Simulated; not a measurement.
Nb2Ru: the effect of functional

Nb2Ru:

```
Ru Nb
1.0
     0.00000    2.32965    6.62219
     1.64377    0.00000    6.62219
     1.64377    2.32965    0.00000
Ru Nb
1 2
Direct
  0.00000 0.00000 0.00000
  0.66041 0.66041 0.33959
  0.33959 0.33959 0.66041
```

The cell comes from a database or a generator and needn't be the stable form of this composition.

Alike in all runs:

| Property | Result |
| --- | --- |
| Program | unnamed code |
| Task | band structure |
| Potentials or basis | built-in PAW |
| k mesh | 6 × 6 × 6 |
| Occupations | fermi-dirac, width 0.05 eV |
| Spin | no spin polarisation |

Problem. One run gave: pressure -13.7 GPa; largest force 0.27 eV/Å. Which functional did it use?
A. PBEsol
B. r2SCAN
C. LDA

Solution. C.

```csv
functional,cutoff,pressure (GPa),largest force (eV/Å)
LDA,420 eV,-13.7,0.27
PBEsol,420 eV,-9.5,0.21
r2SCAN,500 eV,-5.0,0.23
```

Caveats: all runs use coarse meshes; the PAW data sets come from PBE, with cores solved anew for the run's functional, which leaves a small shift of forces and pressure.

Not every run made on this cell is shown here.

Wall-clock times with 3 atoms in the input: PBEsol band structure, 3.2 s; LDA band structure, 4.5 s; r2SCAN band structure, 7.4 s. They ran on 2 threads of Arm Neoverse V2. This isn't a like-for-like benchmark. The hosts were shared with other jobs. The program was a development build.
